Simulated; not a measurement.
RuRh: the effect of functional

RuRh:

```
Rh Ru
1.0
     2.67280    0.00000    0.00000
    -1.33640    2.31471    0.00000
     0.00000    0.00000    4.24027
Rh Ru
1 1
Direct
  0.66667 0.33333 0.00000
  0.00000 0.00000 0.50000
```

The cell comes from a database or a generator and needn't be the stable form of this composition.

The cell isn't the ideal one: volume scaled by 0.96.

Alike in all runs:

```yaml
Program: an electronic-structure code
Task: single point
Potentials_or_basis: all-electron LAPW, scalar-relativistic
Basis_error_allowed: 0.001 eV/atom
k_mesh: 11 × 11 × 6
Occupations: fermi-dirac, width 0.05 eV
Spin: no spin polarisation
```

```csv
functional,cutoff,pressure (GPa)
LDA,289 eV (chosen from the basis error),?
PBEsol,290 eV (chosen from the basis error),7.4
r2SCAN,290 eV (chosen from the basis error),12.2
```

**Question.** What does the run with functional LDA give?

**Answer.** Pressure 1.0 GPa.

Wall times with 2 atoms in the input: PBEsol single point, 50 s; LDA single point, 58 s; r2SCAN single point, 65 s. They ran on one thread of Intel Xeon at 2.7 GHz. This isn't a like-for-like benchmark. The hosts were shared with other jobs. The program was a development build.
